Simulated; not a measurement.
# ThIr3B2 (ThB2Ir3-type): from the first guess to the electronic structure

Task: find the zero-pressure cell of ThIr3B2 (ThB2Ir3-type) and describe its electrons.

Program: an electronic-structure code. Level of theory: DFT PBE, scalar-relativistic, plane waves, PAW. These are calculated values, not measurements.

2 further runs of the same task are left out: 2 that didn't finish.

### Step 1. The structure to begin with

The structure is hexagonal, space group P6/mmm (No. 191). Conventional cell: a = 5.591 Å, b = 5.591 Å, c = 3.314 Å, α = 90.00°, β = 90.00°, γ = 120.00°. Th (site symmetry 6/mmm) has 6 B at 3.23 Å and 12 Ir at 3.25 Å and 2 Th at 3.31 Å as nearest neighbours. Around B (site symmetry -6m2) lie 6 Ir at 2.31 Å and 3 Th at 3.23 Å. Ir (site symmetry mmm) is surrounded by 4 B at 2.31 Å.

As a file:

```
Th B Ir
1.0
     5.59060    0.00000    0.00000
    -2.79530    4.84160    0.00000
     0.00000    0.00000    3.31393
Th B Ir
1 2 3
Cartesian
  0.0000 0.0000 0.0000
  0.0000 3.2277 0.0000
  2.7953 1.6139 0.0000
  2.7953 0.0000 1.6570
  1.3976 2.4208 1.6570
  -1.3976 2.4208 1.6570
```

### Step 2. The first run (PBE, 4×4×6 mesh)

Contents of input.yaml:

```yaml
crystal:
  lattice:
    - [5.590595252, 0.0, 0.0]
    - [-2.7952976261, 4.8415975106, 0.0]
    - [0.0, 0.0, 3.3139339593]
  atoms:
    - { symbol: Th, position: [0.0, 0.0, 0.0] }
    - { symbol: B, position: [0.3333333333, 0.6666666667, 0.0] }
    - { symbol: B, position: [0.6666666667, 0.3333333333, 0.0] }
    - { symbol: Ir, position: [0.5, 0.0, 0.5] }
    - { symbol: Ir, position: [0.5, 0.5, 0.5] }
    - { symbol: Ir, position: [0.0, 0.5, 0.5] }
basis:
  ecutwfc: 420
  ecutrho_ratio: 4
kpoints:
  mp_grid: { grid: [4, 4, 6] }
hamiltonian:
  xc: pbe
scf:
  occupations: { method: gaussian, width: 0.05 }
output:
  forces: true
  stress: true
  eigenvalues: true
```

Started as:

```
$ dft run input.yaml --threads 4 --pin off --max-ram 8192MiB --backend cpu --events-out ev --progress --plain --runs-dir out
```

The log of the run (excerpt; [...] marks lines left out):

```text
Warning: RAYON_NUM_THREADS=4 ignored (pool sized by the plan → 4); use --threads N
[...]
Pseudopotentials: kind: paw
Pseudopotential: Th, paw, valence charge 12, recommended cutoff 420 eV (normal), Th.paw
Pseudopotential: B, paw, valence charge 3, recommended cutoff 420 eV (normal), B.paw
Pseudopotential: Ir, paw, valence charge 17, recommended cutoff 420 eV (normal), Ir.paw
Functional definition: PBE
[...]
Crystal: 6 atoms, lattice volume = 89.700 Å³
Basis set: ecut = 420 eV, 1763 PW (Γ), exchange–correlation on 80×80×48 points (8 copies of the dense FFT grid, shifted against one another)
Bands: 42, of which v1, the nominal top of the filled ones, is band 35 counted from 1 (34 counted from 0)
Symmetry: 24 space group operations
Space group: P6/mmm (ITA 191), of the structure as read, at distance tolerance 4.5e-5 Å
k-points: 16 of 96
[...]
SCF iter   1: F=—  HF=-49355.372806 eV  |F-HF|=—  |Δ(HF+E_count)|=         —  Δρ=4.79e-3  dr2=1.18e-2  ethr=1.77e-3  ⟨swp⟩=4.6  Hψ=2237  notcnv=0
[...]
SCF iter   6: F=-49355.375461 eV  HF=-49355.375461 eV  |F-HF|=1.24e-10  |Δ(HF+E_count)|=   3.36e-8  Δρ=2.01e-6  dr2=2.54e-9  ethr=1.45e-10  ⟨swp⟩=6.2  Hψ=2506  notcnv=0
[...]
SCF converged after 6 iterations
Free energy (F): -49355.375461 eV
[...]
E sigma→0 (E₀):  -49355.374333 eV
Entropy (-TS):   -0.002256 eV (-0.376 meV/atom)
Fermi energy:    19.250535 eV
[...]
--- Forces (eV/Å), atoms counted from 1 ---
  atom   1  Th    -0.00000000    -0.00000000     0.00000000
  atom   2  B      0.00000000     0.00000000     0.00000000
  atom   3  B     -0.00000000    -0.00000000     0.00000000
  atom   4  Ir    -0.00000000     0.00000000     0.00000000
  atom   5  Ir     0.00000000     0.00000000     0.00000000
  atom   6  Ir     0.00000000    -0.00000000     0.00000000
[...]
--- Stress (GPa, compression-positive) ---
      -13.863944      -0.000000       0.000000
        0.000000     -13.863944       0.000000
        0.000000       0.000000     -12.740160
  P = ⅓ Tr σ = -13.4893 GPa (-134.893 kbar)
--- Band table (eV; the first three rows and the last of 16) ---
[...]
```

Run time: 1 s. Hardware: 4 threads of Arm Neoverse V2, shared host; peak memory 0.45 GiB.

Result: volume 14.950 Å³/atom, pressure -13.49 GPa, no gap.

### Step 3. Shape and atoms relaxed at this volume (PBE, 4×4×6 mesh)

input.yaml: that of step 2 with these lines changed.

```diff
@@ -2,4 +2,4 @@
   lattice:
-    - [5.590595252, 0.0, 0.0]
-    - [-2.7952976261, 4.8415975106, 0.0]
+    - [5.5905952521, 1.0e-10, 0.0]
+    - [-2.7952976261, 4.8415975105, 0.0]
     - [0.0, 0.0, 3.3139339593]
@@ -25 +25,5 @@
   eigenvalues: true
+relax:
+  f_tol: 0.04
+  max_steps: 40
+  cell: { stress_tol: 0.4, fix: [volume] }
```

Started as:

```
$ dft run input.yaml --threads 4 --pin off --max-ram 8192MiB --backend cpu --events-out ev --progress --plain --runs-dir out
```

The log of the run:

```text
Warning: RAYON_NUM_THREADS=4 ignored (pool sized by the plan → 4); use --threads N
Engine: dft, aarch64-unknown-linux-gnu
[... 5 set-up lines as earlier in the session ...]
  parameter kappa = 0.804
  parameter beta = 0.06672455060314922
  exchange = pbe_x(kappa = kappa, mu = beta*pi^2/3)
  correlation = pbe_c(beta = beta)
Crystal: 6 atoms, lattice volume = 89.700 Å³
Basis set: ecut = 420 eV, 1763 PW (Γ), exchange–correlation on 80×80×48 points (8 copies of the dense FFT grid, shifted against one another)
Bands: 42, of which v1, the nominal top of the filled ones, is band 35 counted from 1 (34 counted from 0)
[... 2 set-up lines as earlier in the session ...]
k-points: 16 of 96
Non-local potential: Th, projectors of the file, l = 0: 3, l = 1: 2, l = 2: 2, l = 3: 3
Non-local potential: B, projectors of the file, l = 0: 2, l = 1: 2, l = 2: 1
Non-local potential: Ir, projectors of the file, l = 0: 3, l = 1: 2, l = 2: 2, l = 3: 1
PAW form: soft (Blöchl's): semilocal exchange-correlation on the pseudo side does not see the compensation charge
PAW one-centre angular grid: Th, 590 points (default); XC on 64 Gauss nodes
PAW one-centre angular grid: B, 110 points (default); XC on 64 Gauss nodes
PAW one-centre angular grid: Ir, 590 points (default); XC on 64 Gauss nodes
Initial density: superposition of atomic densities (neutral atoms: chi_scale 0, normalization atom), corrected by the library's trained network
Initial wavefunctions: pseudopotential atomic-orbital guess
Functional: x = pbe(κ = 0.804, μ = 0.2195149727645171), c = pbe(β = 0.06672455060314922)
SCF iter   1: F=—  HF=-49355.372805 eV  |F-HF|=—  |Δ(HF+E_count)|=         —  Δρ=4.79e-3  dr2=1.18e-2  ethr=1.77e-3  ⟨swp⟩=4.6  Hψ=2237  notcnv=0
preconditioner: auto → Resta (q_TF=auto, 2.612 Å⁻¹)  ε∞=12.3  [insulator: Δε(μ)=0.064 eV  Ē_g=7.636 eV  σ=0.050 eV  W_gap=0.63  n_scr=32 (ndim 8)  ℏωp=25.7 eV  f_vac=0.000  D(μ)=1.58/eV (n_scr^D=6)  ε∞_Penn≈12.3]
SCF iter   2: F=—  HF=-49355.374971 eV  |F-HF|=—  |Δ(HF+E_count)|=   2.17e-3  Δρ=2.50e-3  dr2=2.79e-3  ethr=1.70e-5  ⟨swp⟩=2.1  Hψ=1022  notcnv=0  defer=2
SCF iter   3: F=—  HF=-49355.375479 eV  |F-HF|=—  |Δ(HF+E_count)|=   5.08e-4  Δρ=5.01e-4  dr2=1.59e-4  ethr=4.05e-6  ⟨swp⟩=2.1  Hψ=911  notcnv=0  defer=2
SCF iter   4: F=—  HF=-49355.375478 eV  |F-HF|=—  |Δ(HF+E_count)|=   8.47e-7  Δρ=8.60e-5  dr2=5.19e-6  ethr=2.31e-7  ⟨swp⟩=2.6  Hψ=967  notcnv=0  defer=2
SCF iter   5: F=—  HF=-49355.375461 eV  |F-HF|=—  |Δ(HF+E_count)|=   1.70e-5  Δρ=1.57e-5  dr2=1.60e-7  ethr=7.53e-9  ⟨swp⟩=2.1  Hψ=960  notcnv=0  defer=2
SCF iter   6: F=-49355.375461 eV  HF=-49355.375461 eV  |F-HF|=1.89e-10  |Δ(HF+E_count)|=   3.43e-8  Δρ=2.01e-6  dr2=2.56e-9  ethr=1.45e-10  ⟨swp⟩=8.1  Hψ=2595  notcnv=0
SCF 1 converged in 6 iterations: F = -49355.375461 eV  dr2 = 2.56e-9
relax step   1: F+E_penalty+E_count = -49355.37546123 eV  Δ(F+E_penalty+E_count) = +0.000e0 eV  max|allowed force component| = 1.110e-16 eV/Å  Δτ_max = 0.0000 Å  P = -13.489 GPa  Ω = 89.700 Å³  fix = [volume]  reactions: volume -13.489 GPa  (6 SCF iters, dr2 threshold 1.00e-7 eV, accepted)
[... 13 lines left out ...]
relax step   2: F+E_penalty+E_count = -49355.37714751 eV  Δ(F+E_penalty+E_count) = -1.686e-3 eV  max|allowed force component| = 8.327e-17 eV/Å  Δτ_max = 0.0000 Å  P = -13.417 GPa  Ω = 89.700 Å³  energy of the carried Pulay correction = +2.337e-5 eV  fix = [volume]  reactions: volume -13.417 GPa  (6 SCF iters, dr2 threshold 6.00e-7 eV, accepted)
[... 13 lines left out ...]
relax step   3: F+E_penalty+E_count = -49355.37709986 eV  Δ(F+E_penalty+E_count) = +4.766e-5 eV  max|allowed force component| = 7.093e-17 eV/Å  Δτ_max = 0.0000 Å  P = -13.417 GPa  Ω = 89.700 Å³  fix = [volume]  reactions: volume -13.417 GPa  stress off target by 1.34e-1 GPa on what of the cell is left free  SCF on the basis re-selected at this cell (its energy is not comparable with the rows above)  (6 SCF iters)
basis re-selected at this cell: Δ(F+E_penalty+E_count) = +4.766e-5 eV, ΔP = +0.000 GPa vs the last step (what re-selecting the basis moved, of the pressure what is left beyond the Pulay correction that the steps carried, after the strain that the cell walked since its last selection, with what the two solves' SCF thresholds leave and, on support functions, any second-order correction that the steps lacked; it is no measure of the basis error at this ecutwfc). This SCF's stress stands 1.34e-1 GPa from its target on what of the cell is left free (relax.cell.stress_tol is 4.00e-1 GPa) and its largest allowed force component is 7.09e-17 eV/Å (relax.f_tol is 4.00e-2 eV/Å): within both
SCF converged after 6 iterations
Free energy (F): -49355.377100 eV
Harris-Foulkes:  -49355.377100 eV  (|F-HF|=7.28e-12)
Internal energy: -49355.374989 eV  (E = F + TS)
E sigma→0 (E₀):  -49355.376045 eV
Entropy (-TS):   -0.002110 eV (-0.352 meV/atom)
Fermi energy:    19.254453 eV
--- Per-component energies (eV) ---
  E_band       = -438.921303
  E_kinetic    = 2181.052030
  E_local      = -5073.421173  (includes V_loc(G=0)·N_el)
  E_nonlocal   = 398.327162
  E_hartree    = 1976.787146
  E_xc         = -1254.759243
  E_vxc        = -1151.155682  (∫ρ·V_xc dr)
  E_paw        = -39875.571190  (= ΣΔE_a)
  E_vpaw       = -747.298111  (= ΣTr[D̂ρ^β])
  E_aug_tail   = 0.000203  (compensation charges beyond the density's cutoff)
  E_ewald      = -7707.789925
  E_smearing   = -0.002110  (= −TS)
  E_closure    = 0.000000  (closes the sum)
  Σ components = -49355.377100   (vs F -49355.377100, Δ=0.00e0)
--- Forces (eV/Å), atoms counted from 1 ---
  atom   1  Th    -0.00000000     0.00000000     0.00000000
  atom   2  B      0.00000000    -0.00000000    -0.00000000
  atom   3  B     -0.00000000     0.00000000     0.00000000
  atom   4  Ir     0.00000000     0.00000000     0.00000000
  atom   5  Ir    -0.00000000     0.00000000     0.00000000
  atom   6  Ir     0.00000000    -0.00000000     0.00000000
  max |Σ_I F_I| component: 1.85e-17 eV/Å
--- Stress (GPa, compression-positive) ---
      -13.350158       0.000000      -0.000000
        0.000000     -13.350158       0.000000
       -0.000000       0.000000     -13.550912
  P = ⅓ Tr σ = -13.4171 GPa (-134.171 kbar)
--- Band table (eV; the first three rows and the last of 16) ---
  k-point 0: bands = ["-73.0045", "-72.9810", "-72.9810", "-30.3502", "-30.0191", "-30.0191", "-29.8388", "-29.7885", "-29.7885", "-29.7308", "-29.7308", "-29.6253", "-20.1897", "1.7620", "1.7620", "2.8407", "7.9008", "12.2798", "12.2798", "12.7175", "13.1329", "13.4931", "13.8304", "14.9210", "14.9210", "16.0893", "16.0893", "17.5106", "17.5106", "18.2444", "18.2444", "18.3934", "18.7781", "18.7781", "19.2619", "19.7336", "20.3649", "20.5641", "20.5641", "21.5302", "21.6514", "21.6514"]
[... 3 lines left out ...]
--- Relaxed structure (2 steps of the walk, 2 accepted, 1 SCFs on fresh bases) ---
  F+E_penalty+E_count = -49355.37709986 eV   max|allowed force component| = 7.093e-17 eV/Å   (the final SCF, on the basis selected at the relaxed cell)
  cell:  # Å, volume = 89.6996 Å³
    - [5.572975204146308, 7.861884156686722e-11, 0.0]
    - [-2.7864876021412406, 4.826338101412161, 0.0]
    - [0.0, 0.0, 3.334922383394306]
  atoms:
    - { symbol: Th, position: [2.3977114161833987e-35, 8.839735875112197e-36, 0.0] }
    - { symbol: B, position: [0.33333333333333337, 0.6666666666666666, 0.0] }
    - { symbol: B, position: [0.6666666666666669, 0.3333333333333333, 0.0] }
    - { symbol: Ir, position: [0.5, -1.6155871338926322e-27, 0.5] }
    - { symbol: Ir, position: [0.5000000000000001, 0.5, 0.5] }
    - { symbol: Ir, position: [-5.551115123125783e-17, 0.49999999999999994, 0.5] }
```

Run time: 3.3 s. Hardware: 4 threads of Arm Neoverse V2, shared host; peak memory 0.47 GiB.

The steps of the relaxation:

```tsv
step	energy from step 1 (meV/atom)	largest force component (eV/Å)	pressure (GPa)	volume (Å³/atom)
1	0.0	0.000	-13.49	14.950
2	-0.3	0.000	-13.42	14.950
3	-0.3	0.000	-13.42	14.950
```

Step 1 is the start. Step 3 repeats the geometry before it on a plane-wave basis chosen anew for the final cell, which leaves the energy as it was. The run keeps the 24 symmetry operations that it found, so it can't reach a distortion that breaks them.

This gives: volume 14.950 Å³/atom, pressure -13.42 GPa, no gap.

### Step 4. Volume 14.202 Å³/atom, shape and atoms relaxed (PBE, 4×4×6 mesh)

input.yaml: that of step 3 with these lines changed.

```diff
@@ -2,5 +2,5 @@
   lattice:
-    - [5.5905952521, 1.0e-10, 0.0]
-    - [-2.7952976261, 4.8415975105, 0.0]
-    - [0.0, 0.0, 3.3139339593]
+    - [5.478499746, 1.0e-10, 0.0]
+    - [-2.7392498731, 4.7445199546, 0.0]
+    - [0.0, 0.0, 3.2783873534]
   atoms:
```

Started as:

```
$ dft run input.yaml --threads 4 --pin off --max-ram 8192MiB --backend cpu --events-out ev --progress --plain --runs-dir out
```

The log of the run:

```text
Warning: RAYON_NUM_THREADS=4 ignored (pool sized by the plan → 4); use --threads N
[... 10 set-up lines as earlier in the session ...]
Crystal: 6 atoms, lattice volume = 85.215 Å³
Basis set: ecut = 420 eV, 1661 PW (Γ), exchange–correlation on 80×80×48 points (8 copies of the dense FFT grid, shifted against one another)
Bands: 42, of which v1, the nominal top of the filled ones, is band 35 counted from 1 (34 counted from 0)
[... 1 set-up line as earlier in the session ...]
Space group: P6/mmm (ITA 191), of the structure as read, at distance tolerance 4.4e-5 Å
k-points: 16 of 96
[... 10 set-up lines as earlier in the session ...]
SCF iter   1: F=—  HF=-49355.601821 eV  |F-HF|=—  |Δ(HF+E_count)|=         —  Δρ=4.72e-3  dr2=9.27e-3  ethr=1.77e-3  ⟨swp⟩=4.6  Hψ=2286  notcnv=0
preconditioner: auto → Resta (q_TF=auto, 2.634 Å⁻¹)  ε∞=12.1  [insulator: Δε(μ)=0.143 eV  Ē_g=7.934 eV  σ=0.050 eV  W_gap=0.75  n_scr=26 (ndim 8)  ℏωp=26.4 eV  f_vac=0.000  D(μ)=0.99/eV (n_scr^D=6)  ε∞_Penn≈12.1]
SCF iter   2: F=—  HF=-49355.603912 eV  |F-HF|=—  |Δ(HF+E_count)|=   2.09e-3  Δρ=2.57e-3  dr2=2.72e-3  ethr=1.34e-5  ⟨swp⟩=2.1  Hψ=1056  notcnv=0  defer=2
SCF iter   3: F=—  HF=-49355.604411 eV  |F-HF|=—  |Δ(HF+E_count)|=   4.99e-4  Δρ=4.24e-4  dr2=1.25e-4  ethr=3.95e-6  ⟨swp⟩=2.6  Hψ=959  notcnv=0  defer=2
SCF iter   4: F=—  HF=-49355.604401 eV  |F-HF|=—  |Δ(HF+E_count)|=   1.07e-5  Δρ=9.59e-5  dr2=6.09e-6  ethr=1.82e-7  ⟨swp⟩=2.7  Hψ=990  notcnv=0  defer=2
SCF iter   5: F=—  HF=-49355.604397 eV  |F-HF|=—  |Δ(HF+E_count)|=   3.58e-6  Δρ=1.88e-5  dr2=2.00e-7  ethr=8.83e-9  ⟨swp⟩=2.0  Hψ=955  notcnv=0  defer=2
SCF iter   6: F=-49355.604397 eV  HF=-49355.604397 eV  |F-HF|=2.18e-10  |Δ(HF+E_count)|=   3.63e-8  Δρ=2.08e-6  dr2=2.51e-9  ethr=1.45e-10  ⟨swp⟩=8.4  Hψ=2620  notcnv=0
SCF 1 converged in 6 iterations: F = -49355.604397 eV  dr2 = 2.51e-9
relax step   1: F+E_penalty+E_count = -49355.60439716 eV  Δ(F+E_penalty+E_count) = +0.000e0 eV  max|allowed force component| = 1.573e-16 eV/Å  Δτ_max = 0.0000 Å  P = -2.256 GPa  Ω = 85.215 Å³  fix = [volume]  reactions: volume -2.256 GPa  (6 SCF iters, dr2 threshold 1.00e-7 eV, accepted)
[... 14 lines left out ...]
relax step   2: F+E_penalty+E_count = -49355.60538622 eV  Δ(F+E_penalty+E_count) = -9.891e-4 eV  max|allowed force component| = 2.336e-16 eV/Å  Δτ_max = 0.0000 Å  P = -2.351 GPa  Ω = 85.215 Å³  energy of the carried Pulay correction = -2.052e-5 eV  fix = [volume]  reactions: volume -2.351 GPa  (6 SCF iters, dr2 threshold 6.00e-7 eV, accepted)
[... 15 lines left out ...]
relax step   3: F+E_penalty+E_count = -49355.60540449 eV  Δ(F+E_penalty+E_count) = -1.827e-5 eV  max|allowed force component| = 2.336e-16 eV/Å  Δτ_max = 0.0000 Å  P = -2.350 GPa  Ω = 85.215 Å³  fix = [volume]  reactions: volume -2.350 GPa  stress off target by 2.11e-1 GPa on what of the cell is left free  SCF on the basis re-selected at this cell (its energy is not comparable with the rows above)  (7 SCF iters)
basis re-selected at this cell: Δ(F+E_penalty+E_count) = -1.827e-5 eV, ΔP = +0.000 GPa vs the last step (what re-selecting the basis moved, of the pressure what is left beyond the Pulay correction that the steps carried, after the strain that the cell walked since its last selection, with what the two solves' SCF thresholds leave and, on support functions, any second-order correction that the steps lacked; it is no measure of the basis error at this ecutwfc). This SCF's stress stands 2.11e-1 GPa from its target on what of the cell is left free (relax.cell.stress_tol is 4.00e-1 GPa) and its largest allowed force component is 2.34e-16 eV/Å (relax.f_tol is 4.00e-2 eV/Å): within both
SCF converged after 7 iterations
Free energy (F): -49355.605404 eV
Harris-Foulkes:  -49355.605404 eV  (|F-HF|=7.28e-12)
Internal energy: -49355.604147 eV  (E = F + TS)
E sigma→0 (E₀):  -49355.604776 eV
Entropy (-TS):   -0.001258 eV (-0.210 meV/atom)
Fermi energy:    20.472670 eV
--- Per-component energies (eV) ---
  E_band       = -365.486991
  E_kinetic    = 2191.542397
  E_local      = -4885.454088  (includes V_loc(G=0)·N_el)
  E_nonlocal   = 399.241226
  E_hartree    = 1916.894996
  E_xc         = -1258.642558
  E_vxc        = -1156.390488  (∫ρ·V_xc dr)
  E_paw        = -39876.415849  (= ΣΔE_a)
  E_vpaw       = -748.216223  (= ΣTr[D̂ρ^β])
  E_aug_tail   = 0.000191  (compensation charges beyond the density's cutoff)
  E_ewald      = -7842.770462
  E_smearing   = -0.001258  (= −TS)
  E_closure    = 0.000000  (closes the sum)
  Σ components = -49355.605404   (vs F -49355.605404, Δ=0.00e0)
--- Forces (eV/Å), atoms counted from 1 ---
  atom   1  Th     0.00000000     0.00000000     0.00000000
  atom   2  B      0.00000000     0.00000000    -0.00000000
  atom   3  B     -0.00000000    -0.00000000     0.00000000
  atom   4  Ir    -0.00000000    -0.00000000     0.00000000
  atom   5  Ir    -0.00000000     0.00000000     0.00000000
  atom   6  Ir     0.00000000     0.00000000     0.00000000
  max |Σ_I F_I| component: 1.85e-17 eV/Å
--- Stress (GPa, compression-positive) ---
       -2.456018       0.000000      -0.000000
       -0.000000      -2.456018      -0.000000
       -0.000000      -0.000000      -2.139236
  P = ⅓ Tr σ = -2.3504 GPa (-23.504 kbar)
--- Band table (eV; the first three rows and the last of 16) ---
  k-point 0: bands = ["-71.8944", "-71.8652", "-71.8652", "-29.3130", "-28.9320", "-28.9320", "-28.7414", "-28.6812", "-28.6812", "-28.6226", "-28.6226", "-28.5072", "-18.8383", "3.0194", "3.0194", "4.3339", "8.6647", "13.0670", "13.0670", "13.7576", "13.9721", "14.3383", "14.7613", "15.8124", "15.8124", "17.1074", "17.1074", "18.5733", "18.5733", "19.4061", "19.4061", "19.5655", "19.9566", "19.9566", "20.4639", "20.9201", "21.6715", "21.7980", "21.7980", "22.8559", "23.0302", "23.0302"]
[... 3 lines left out ...]
--- Relaxed structure (2 steps of the walk, 2 accepted, 1 SCFs on fresh bases) ---
  F+E_penalty+E_count = -49355.60540449 eV   max|allowed force component| = 2.336e-16 eV/Å   (the final SCF, on the basis selected at the relaxed cell)
  cell:  # Å, volume = 85.2146 Å³
    - [5.491699056258393, 1.0799451943449894e-10, -1.5717053526211357e-45]
    - [-2.7458495282227227, 4.755950892604799, -6.921604478206345e-35]
    - [0.0, -4.782717915344915e-35, 3.2626470702230983]
  atoms:
    - { symbol: Th, position: [-3.229188765992464e-35, 9.020605587414064e-36, 3.217223493417518e-86] }
    - { symbol: B, position: [0.33333333333333326, 0.6666666666666667, 0.0] }
    - { symbol: B, position: [0.6666666666666667, 0.33333333333333326, 1.3363823550460978e-51] }
    - { symbol: Ir, position: [0.5, 5.0281405583134125e-36, 0.5] }
    - { symbol: Ir, position: [0.5, 0.5, 0.5] }
    - { symbol: Ir, position: [-5.551115123125783e-17, 0.49999999999999994, 0.5] }
```

Run time: 3.2 s. Hardware: 4 threads of Arm Neoverse V2, shared host; peak memory 0.46 GiB.

The steps of the relaxation:

```tsv
step	energy from step 1 (meV/atom)	largest force component (eV/Å)	pressure (GPa)	volume (Å³/atom)
1	0.0	0.000	-2.26	14.202
2	-0.2	0.000	-2.35	14.202
3	-0.2	0.000	-2.35	14.202
```

Step 1 is the start. Step 3 repeats the geometry before it on a plane-wave basis chosen anew for the final cell, which leaves the energy as it was.

This gives: volume 14.202 Å³/atom, pressure -2.35 GPa, metallic.

(Part 1 of 2 ends here.)
